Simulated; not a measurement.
# BH3Br (doublet): correlated methods under varied settings at distance Br1–H2 along a hydrogen transfer = 1.914 Å

Aim: run BH3Br (doublet) at one geometry under a spread of methods and options, and see what each costs and gives.

Method: the settings change from run to run; program: unnamed code, Gaussian basis.

8 further runs of the same task are left out: 2 for a mislabelled method, 6 that didn't finish.

## (1) What is computed

The geometry derives from fragments relaxed apart (PBE0/def2-TZVP) and kept rigid, so it is no stationary point. A hydrogen atom is moved between rigid fragments. No spin-orbit coupling is included. The filled d shell of Br may be among the frozen orbitals whatever the setting's name suggests; the logs give the count.

5 atoms, charge 0, spin multiplicity 2.

Atoms are counted from 1 here; the program's logs count them from 0.

Bond lengths: H2–B3 1.368 Å, B3–H4 1.191 Å, B3–H5 1.191 Å. Angles: H2–B3–H4 115.3°, H2–B3–H5 115.3°, H4–B3–H5 129.4°.

## (2) MP2 on UHF/cc-pVDZ

File in.yaml:

```yaml
crystal:
  periodic: [false, false, false]
  atoms:
    - {symbol: Br, position_ang: [-0.480625, 0.000000, 0.000000]}
    - {symbol: H, position_ang: [1.433375, 0.000000, 0.000000]}
    - {symbol: B, position_ang: [2.801375, 0.000000, 0.000000]}
    - {symbol: H, position_ang: [3.310448, 0.000000, 1.077008]}
    - {symbol: H, position_ang: [3.310448, 0.000000, -1.077008]}
basis:
  gaussian: {orbitals: cc-pVDZ}
magnetization: {spin_polarized: true, initial_magnetization: 1}
correlation: {method: mp2, electrons: outside_noble_gas}
```

Started as:

```bash
$ dft run in.yaml --threads 1 --pin off --events-out ev --progress --plain --max-ram 2393MiB
```

Log:

```text
Functional definition: HF
  name "HF"
  cite "Fock, Z. Phys. 61, 126 (1930) doi:10.1007/BF01340294"
  parent pbe
  exchange = exact_x
  correlation = 0
576 factors; integrals over basis functions are off by at most 1.3e-3 eV
mean field evaluation 1: about -70713.5601 eV, gradient 1.1e1 eV
mean field evaluation 2: about -70713.5722 eV, gradient 1.1e1 eV
mean field evaluation 4: about -70715.0792 eV, gradient 2.1e0 eV
mean field evaluation 8: about -70715.2194 eV, gradient 1.6e-1 eV
mean field evaluation 16: about -70702.9236 eV, gradient 1.7e1 eV
mean field evaluation 32: about -70710.6537 eV, gradient 1.6e0 eV
mean field evaluation 64: about -70714.2775 eV, gradient 7.5e-1 eV
mean field evaluation 96: about -70715.1291 eV, gradient 1.5e0 eV
mean field evaluation 128: about -70710.6882 eV, gradient 4.4e-4 eV
mean field evaluation 160: about -70715.2204 eV, gradient 5.7e-6 eV
mean field -70715.22036452 eV, -2598.7364158982 hartree, gradient 5.7e-6 eV, S^2 0.771163; 18 other end points of the search recorded, 0 dependent functions left out
15 core orbitals not correlated: weight in the atoms' cores, before any rotation towards them, 1.000 or more for the frozen orbitals, at most 0.000 for the correlated occupied ones
reference -70715.22036452 eV, -2598.7364158982 hartree; 7, 6 occupied and 34, 35 virtual orbitals, 576 factors
second order -5.31769261 eV of doubles, -0.00000000 eV of singles
Total energy: -70720.53805714 eV, -2598.9318374973 hartree
```

Wall time 4.3 s (1 thread of Arm Neoverse V1, shared host).

From the report: ⟨S²⟩ of the determinant 0.771 (pure doublet: 0.75).

## (3) HF/6-31G

Changes to in.yaml since step 2:

```diff
@@ -9,4 +9,7 @@
 basis:
-  gaussian: {orbitals: cc-pVDZ}
+  gaussian: {orbitals: 6-31G}
 magnetization: {spin_polarized: true, initial_magnetization: 1}
-correlation: {method: mp2, electrons: outside_noble_gas}
+hamiltonian: {xc: hf}
+accuracy: high
+scf: {lower_state_search: off}
+output: {orbitals: {seedname: orbitals}}
```

The command is unchanged.

Log:

```text
Functional definition: HF
  name "HF"
  cite "Fock, Z. Phys. 61, 126 (1930) doi:10.1007/BF01340294"
  parent pbe
  exchange = exact_x
  correlation = 0
these checks for a lower state are left out or cut short: stability, starts, cluster_reference, orbital_swaps, neighbouring_geometries, increment
779 factors; integrals over basis functions are off by at most 4.2e-9 eV
mean field evaluation 1: about -70704.1047 eV, gradient 1.1e1 eV
mean field evaluation 2: about -70704.1042 eV, gradient 1.1e1 eV
mean field evaluation 4: about -70705.7096 eV, gradient 2.4e0 eV
mean field evaluation 8: about -70705.8742 eV, gradient 1.5e-1 eV
mean field -70705.87492987 eV, -2598.3929775094 hartree, gradient 2.2e-8 eV, S^2 0.765595; 0 other end points of the search recorded, 0 dependent functions left out
reference -70705.87492987 eV, -2598.3929775094 hartree; 22, 21 occupied and 22, 23 virtual orbitals, 779 factors
Total energy: -70705.87492987 eV, -2598.3929775094 hartree
Checks for a lower state left out: stability, starts, cluster_reference, orbital_swaps, neighbouring_geometries, increment
```

Run time: 0.66 s. Hardware: 1 thread of Arm Neoverse V1, shared host.

From the report: ⟨S²⟩ of the determinant 0.766 (pure doublet: 0.75).

## (4) CCSD on UHF/cc-pVDZ

Changes to in.yaml since step 3:

```diff
@@ -9,7 +9,5 @@
 basis:
-  gaussian: {orbitals: 6-31G}
+  gaussian: {orbitals: cc-pVDZ, point_charges: [{charge: -1.00, position_ang: [7.086, 0.385, 0.320]}]}
 magnetization: {spin_polarized: true, initial_magnetization: 1}
-hamiltonian: {xc: hf}
-accuracy: high
-scf: {lower_state_search: off}
-output: {orbitals: {seedname: orbitals}}
+correlation: {method: ccsd, electrons: outside_noble_gas, diis_vectors: 12}
+scf: {omitted_lower_state_checks: [cluster_reference]}
```

Launched as before.

Log (excerpt; [...] marks lines left out):

```text
Functional definition: HF
  name "HF"
  cite "Fock, Z. Phys. 61, 126 (1930) doi:10.1007/BF01340294"
  parent pbe
[...]
576 factors; integrals over basis functions are off by at most 1.3e-3 eV
[...]
mean field -70715.46099565 eV, -2598.7452589290 hartree, gradient 6.1e-6 eV, S^2 0.772492; 6 other end points of the search recorded, 0 dependent functions left out
15 core orbitals not correlated: weight in the atoms' cores, before any rotation towards them, 1.000 or more for the frozen orbitals, at most 0.000 for the correlated occupied ones
reference -70715.46099565 eV, -2598.7452589290 hartree; 7, 6 occupied and 34, 35 virtual orbitals, 576 factors
second order -5.33471463 eV of doubles, -0.00000000 eV of singles
cycle   1  -6.08463080 eV  change   -7.5e-1 eV  update   5.9e-2
[...]
cycle  10  -6.33804093 eV  change    7.3e-6 eV  update   8.0e-6
Total energy: -70721.79903657 eV, -2598.9781776370 hartree
Checks for a lower state left out: cluster_reference
```

Run time: 2 s. Hardware: 1 thread of Arm Neoverse V1, shared host.

From the report: ⟨S²⟩ of the determinant 0.772 (pure doublet: 0.75); correlation -6.3380 eV; T1 0.011; largest double amplitude 0.05.

## (5) CISDT/STO-3G

File in.yaml:

```yaml
crystal:
  periodic: [false, false, false]
  atoms:
    - {symbol: Br, position_ang: [-0.480625, 0.000000, 0.000000]}
    - {symbol: H, position_ang: [1.433375, 0.000000, 0.000000]}
    - {symbol: B, position_ang: [2.801375, 0.000000, 0.000000]}
    - {symbol: H, position_ang: [3.310448, 0.000000, 1.077008]}
    - {symbol: H, position_ang: [3.310448, 0.000000, -1.077008]}
basis:
  gaussian: {orbitals: STO-3G}
magnetization: {spin_polarized: false, initial_magnetization: 1}
correlation: {active_space: {ras: {orbitals: [6, 1, 4], electrons: 13, max_holes: 3, max_particles: 3}, fixed_orbitals: true}}
```

Launched as before.

Log:

```text
Functional definition: HF
  name "HF"
  cite "Fock, Z. Phys. 61, 126 (1930) doi:10.1007/BF01340294"
  parent pbe
  exchange = exact_x
  correlation = 0
275 factors; integrals over basis functions are off by at most 3.2e-5 eV
mean field evaluation 1: about -69948.1104 eV, gradient 1.5e1 eV
mean field evaluation 2: about -69948.1209 eV, gradient 1.5e1 eV
mean field evaluation 4: about -69951.3814 eV, gradient 2.2e0 eV
mean field evaluation 8: about -69951.4664 eV, gradient 9.7e-5 eV
mean field evaluation 16: about -69950.8034 eV, gradient 3.7e-5 eV
mean field evaluation 32: about -69950.8481 eV, gradient 4.3e-1 eV
mean field evaluation 64: about -69948.1108 eV, gradient 1.5e1 eV
mean field -69951.46640700 eV, -2570.6689756505 hartree, gradient 6.8e-7 eV, S^2 0.750000; 12 other end points of the search recorded, 0 dependent functions left out
reference -69951.46640700 eV, -2570.6689756505 hartree; 22, 21 occupied and 4, 5 virtual orbitals, 275 factors
state -69953.10757482 eV, -2570.7292874553 hartree
Total energy: -69953.10757482 eV, -2570.7292874553 hartree
```

It took 0.84 s on 1 thread of Arm Neoverse V1, shared host.

From the report: 3,192 determinants.

## (6) HF/cc-pVDZ

Changes to in.yaml since step 5:

```diff
@@ -9,4 +9,5 @@
 basis:
-  gaussian: {orbitals: STO-3G}
-magnetization: {spin_polarized: false, initial_magnetization: 1}
-correlation: {active_space: {ras: {orbitals: [6, 1, 4], electrons: 13, max_holes: 3, max_particles: 3}, fixed_orbitals: true}}
+  gaussian: {orbitals: cc-pVDZ, fitting: {mean_field: def2-universal-jkfit}}
+magnetization: {spin_polarized: true, initial_magnetization: 1}
+hamiltonian: {xc: hf}
+output: {forces: true, orbitals: {seedname: orbitals}}
```

The command is unchanged.

Log (excerpt; [...] marks lines left out):

```text
Functional definition: HF
  name "HF"
  cite "Fock, Z. Phys. 61, 126 (1930) doi:10.1007/BF01340294"
  parent pbe
[...]
395 factors; integrals over basis functions are off by at most 2.6e-1 eV
[...]
mean field -70715.21947808 eV, -2598.7363833220 hartree, gradient 2.2e-5 eV, S^2 0.771162; 1 other end points of the search recorded, 0 dependent functions left out
[...]
reference -70715.21947808 eV, -2598.7363833220 hartree; 22, 21 occupied and 34, 35 virtual orbitals, 395 factors
Total energy: -70715.21947808 eV, -2598.7363833220 hartree
Atom 0 at    -0.480625     0.000000     0.000000 Å, force    -0.675325    -0.000000    -0.000000 eV/Å
Atom 1 at     1.433375     0.000000     0.000000 Å, force     2.412281     0.000000    -0.000000 eV/Å
Atom 2 at     2.801375     0.000000     0.000000 Å, force    -2.089329    -0.000000     0.000000 eV/Å
Atom 3 at     3.310448     0.000000     1.077008 Å, force     0.176186     0.000000    -0.087874 eV/Å
Atom 4 at     3.310448     0.000000    -1.077008 Å, force     0.176186    -0.000000     0.087874 eV/Å
Dipole moment:     0.413115     0.000000    -0.000000 e Å
```

It took 1.4 s on 1 thread of Arm Neoverse V1, shared host.

From the report: ⟨S²⟩ of the determinant 0.771 (pure doublet: 0.75).

## (7) BCCD on ROHF/STO-3G

Changes to in.yaml since step 6:

```diff
@@ -9,5 +9,5 @@
 basis:
-  gaussian: {orbitals: cc-pVDZ, fitting: {mean_field: def2-universal-jkfit}}
-magnetization: {spin_polarized: true, initial_magnetization: 1}
-hamiltonian: {xc: hf}
-output: {forces: true, orbitals: {seedname: orbitals}}
+  gaussian: {orbitals: STO-3G}
+magnetization: {spin_polarized: false, initial_magnetization: 1}
+correlation: {method: bccd, electrons: outside_noble_gas}
+output: {forces: true}
```

The command is unchanged.

Log (excerpt; [...] marks lines left out):

```text
Functional definition: HF
  name "HF"
  cite "Fock, Z. Phys. 61, 126 (1930) doi:10.1007/BF01340294"
  parent pbe
[...]
275 factors; integrals over basis functions are off by at most 3.2e-5 eV
[...]
mean field -69951.46640700 eV, -2570.6689756505 hartree, gradient 6.8e-7 eV, S^2 0.750000; 12 other end points of the search recorded, 0 dependent functions left out
[...]
determinant -69951.46640700 eV, -2570.6689756505 hartree, with singles and doubles -69953.12735348 eV, -2570.7300143076 hartree
determinant -69950.80335769 eV, -2570.6446090375 hartree, with singles and doubles -69952.39727882 eV, -2570.7031845586 hartree
determinant -69950.79122304 eV, -2570.6441630976 hartree, with singles and doubles -69952.38557027 eV, -2570.7027542775 hartree
15 core orbitals not correlated: weight in the atoms' cores, before any rotation towards them, 1.000 or more for the frozen orbitals, at most 0.000 for the correlated occupied ones
reference -69951.46640700 eV, -2570.6689756505 hartree; 7, 6 occupied and 4, 5 virtual orbitals, 275 factors
second order -1.10930749 eV of doubles, -0.01856463 eV of singles
cycle   1  -1.66192836 eV  change   -9.8e-4 eV  update   2.9e-3
[...]
cycle  12  -1.66059966 eV  change   -3.6e-8 eV  update   9.6e-8
[...]
Total energy: -69953.12700667 eV, -2570.7300015625 hartree
Atom 0 at    -0.480625     0.000000     0.000000 Å, force    -0.960865     0.000000    -0.000000 eV/Å
Atom 1 at     1.433375     0.000000     0.000000 Å, force     3.683120    -0.000000    -0.000000 eV/Å
Atom 2 at     2.801375     0.000000     0.000000 Å, force    -3.262925    -0.000000     0.000000 eV/Å
Atom 3 at     3.310448     0.000000     1.077008 Å, force     0.270334    -0.000000    -0.384759 eV/Å
Atom 4 at     3.310448     0.000000    -1.077008 Å, force     0.270334     0.000000     0.384759 eV/Å
Dipole moment:     0.188144     0.000000     0.000000 e Å
```

Wall time 1.4 s (1 thread of Arm Neoverse V1, shared host).

From the report: correlation -1.6606 eV; largest double amplitude 0.06.

## (8) MRCISD+Q(7,5)/STO-3G

Changes to in.yaml since step 7:

```diff
@@ -11,3 +11,3 @@
 magnetization: {spin_polarized: false, initial_magnetization: 1}
-correlation: {method: bccd, electrons: outside_noble_gas}
-output: {forces: true}
+correlation: {method: fic_mrcisd_q, electrons: outside_noble_gas, active_space: {window: {electrons: 7, orbitals: 5}}}
+accuracy: high
```

Launched as before.

Log (excerpt; [...] marks lines left out):

```text
Functional definition: HF
  name "HF"
  cite "Fock, Z. Phys. 61, 126 (1930) doi:10.1007/BF01340294"
  parent pbe
[...]
332 factors; integrals over basis functions are off by at most 2.8e-8 eV
[...]
mean field -69951.46648681 eV, -2570.6689785835 hartree, gradient 8.1e-9 eV, S^2 0.750000; 10 other end points of the search recorded, 0 dependent functions left out
reference -69951.46648681 eV, -2570.6689785835 hartree; 22, 21 occupied and 4, 5 virtual orbitals, 332 factors
state -69952.06975046 eV, -2570.6911481137 hartree
contracted CI cycle   1: correlation 0.00000000 eV, 0.0000000000 hartree, residual 6.85e0 eV
contracted CI cycle   2: correlation -1.01509798 eV, -0.0373041629 hartree, residual 1.20e0 eV
contracted CI cycle   3: correlation -1.04835881 eV, -0.0385264757 hartree, residual 2.65e-1 eV
contracted CI cycle   4: correlation -1.05031695 eV, -0.0385984360 hartree, residual 8.65e-2 eV
contracted CI cycle   5: correlation -1.05049708 eV, -0.0386050555 hartree, residual 3.17e-2 eV
contracted CI cycle   6: correlation -1.05052403 eV, -0.0386060462 hartree, residual 1.17e-2 eV
contracted CI cycle   7: correlation -1.05052824 eV, -0.0386062006 hartree, residual 4.60e-3 eV
contracted CI cycle   8: correlation -1.05052882 eV, -0.0386062221 hartree, residual 2.20e-3 eV
contracted CI cycle   9: correlation -1.05052896 eV, -0.0386062274 hartree, residual 8.67e-4 eV
contracted CI cycle  10: correlation -1.05052898 eV, -0.0386062281 hartree, residual 3.41e-4 eV
contracted CI cycle  11: correlation -1.05052899 eV, -0.0386062282 hartree, residual 1.22e-4 eV
contracted CI cycle  12: correlation -1.05052899 eV, -0.0386062282 hartree, residual 4.26e-5 eV
contracted CI cycle  13: correlation -1.05052899 eV, -0.0386062282 hartree, residual 1.47e-5 eV
state -69952.06975046 eV, -2570.6911481137 hartree; corrected -69953.14600437 eV, -2570.7306997151 hartree
Total energy: -69953.14600437 eV, -2570.7306997151 hartree
```

It took 1.6 s on 1 thread of Arm Neoverse V1, shared host.

From the report: 50 determinants; active occupations 2.00, 2.00, 1.97, 1.00, 0.03.

## (9) The runs in one table

Where basis and cores are those of an earlier UCCSDT(Q)/cc-pVDZ run (-70721.6814 eV), and the state is the same kind, the miss against it is given.

```tsv
level	correlated	functions	energy (eV)	from UCCSDT(Q) (meV)	time
MP2 on UHF/cc-pVDZ	outside noble gas	56	-70720.5381	1143.4	4.3 s
HF/6-31G		44	-70705.8749		0.66 s
CCSD on UHF/cc-pVDZ (beside a point charge)	outside noble gas	56	-70721.7990		2 s
CISDT/STO-3G	outside noble gas	26	-69953.1076		0.84 s
HF/cc-pVDZ		56	-70715.2195	6461.9	1.4 s
BCCD on ROHF/STO-3G	outside noble gas	26	-69953.1270		1.4 s
MRCISD+Q(7,5)/STO-3G	outside noble gas	26	-69953.1460		1.6 s
```

## (10) Results

| quantity | value |
| --- | --- |
| runs | 7 |
| quickest | HF/6-31G, 0.66 s |
| slowest | MP2 on UHF/cc-pVDZ, 4.3 s |

What this shows: Total energies in different bases, with other cores or another treatment of relativity can't be set against each other. MP2 on UHF/cc-pVDZ took 7 times as long as HF/6-31G; the jobs differ in more than the method. Hartree-Fock, CASSCF and CASCI lack dynamic correlation by design.
